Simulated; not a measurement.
# CdTe: energy over volume and cell shape

Aim: map the energy of CdTe (Cmc2_1, No. 36; 4 atoms in the cell) over two coordinates, and find its wells, ridges and stiffness.

Computed with an electronic-structure code (DFT PBE, scalar-relativistic, plane waves, PAW, unless a step's input says otherwise).

1 further run of the same task is left out (set aside as unsound or not needed). Runs told in other sessions of the task aren't counted.

## (1) The system as given

It takes space group Cmc2_1 (No. 36, orthorhombic). The conventional cell has a = 4.677 Å, b = 8.094 Å, c = 7.667 Å, α = 90.00°, β = 90.00°, γ = 90.00°. Around Cd (site symmetry m) lie 4 Te at 2.86 to 2.87 Å. Te (site symmetry m) is surrounded by 4 Cd at 2.86 to 2.87 Å.

Structure file:

```
CELL_PARAMETERS angstrom
2.33846 -4.04697 0.00000
2.33846 4.04697 0.00000
0.00000 0.00000 7.66723
ATOMIC_POSITIONS crystal
Cd 0.83371 0.16629 0.00024
Cd 0.16629 0.83371 0.50024
Te 0.16710 0.83290 0.87476
Te 0.83290 0.16710 0.37476
```

It goes back to an entry of the Materials Project, which need not be the stable form.

This cell was relaxed beforehand with the same method: volume 36.28 Å³/atom, gap on the mesh 0.61 eV.

## (3) Setting up the map

The energy is mapped over volume and the cell's shape.

The axes are (1) volume per atom: 5 values from 31.93 to 40.63 Å³; (2) stretch along a over the lengths across it, relative to the relaxed cell: 5 values from 0.923 to 1.083.

Nothing else is relaxed (fractional coordinates fixed). Energies count from the relaxed crystal. Points are written as (first, second).

(The set-up runs are not shown.)

## (4) Grid point (40.63 Å³, 1.000)

input.yaml reads:

```yaml
crystal:
  lattice:
    - [2.4284967518, -4.2027793152, 0.0]
    - [2.4284967518, 4.2027793152, 0.0]
    - [0.0, 0.0, 7.9624269112]
  atoms:
    - { symbol: Cd, position: [0.8337059761, 0.1662940239, 0.0002364396] }
    - { symbol: Cd, position: [0.1662940239, 0.8337059761, 0.5002364396] }
    - { symbol: Te, position: [0.1671022571, 0.8328977429, 0.8747635604] }
    - { symbol: Te, position: [0.8328977429, 0.1671022571, 0.3747635604] }
basis:
  ecutwfc: 420
kpoints:
  mp_grid: { grid: [8, 8, 4] }
hamiltonian:
  xc: pbe
  pseudopotentials: { kind: paw, paw: { folder: soft_1 } }
scf:
  occupations: { method: gaussian, width: 0.05 }
output:
  forces: true
  stress: true
  eigenvalues: true
  write_density: true
  write_potential: true
  elf: true
  volumetric_format: npy
```

Run with:

```console
$ dft run input.yaml --threads 2 --pin off --max-ram 4096MiB --backend cpu --events-out ev --progress --plain --runs-dir out
```

Further runs follow: the other points that were computed.

What does the calculation give? Wanted: lowest point; highest computed point; band gap on the k-mesh.

**Answer**, as computed:

| quantity | value |
| --- | --- |
| lowest point | (36.28 Å³, 1.000), 0 meV/atom |
| highest computed point | (31.93 Å³, 1.083), 107 meV/atom above the lowest |
| band gap on the k-mesh (eV) | 0.17 at (40.63 Å³, 0.923) to 1.02 at (31.93 Å³, 1.000); 0.61 at the lowest point |
| time for all points | 15 min on 2 threads, shared host |

What this shows: The lowest computed point is at (36.28 Å³, 1.000), which is the relaxed crystal itself. No other kind of well shows on this grid. The highest computed point, (31.93 Å³, 1.083), lies 107 meV/atom above the lowest. Round the minimum the two coordinates are nearly uncoupled. Spin-orbit coupling is left out, which matters for the bands of Te.

The gaps are Kohn-Sham values of a semilocal functional, not quasiparticle or optical gaps. Such gaps usually fall short of the measured ones; spin-orbit coupling, left out here, narrows gaps with Te, so the two errors partly cancel.

Hardware for the timed run behind this: 2 threads of Arm Neoverse N1. The machine was shared, and the program was a development build.
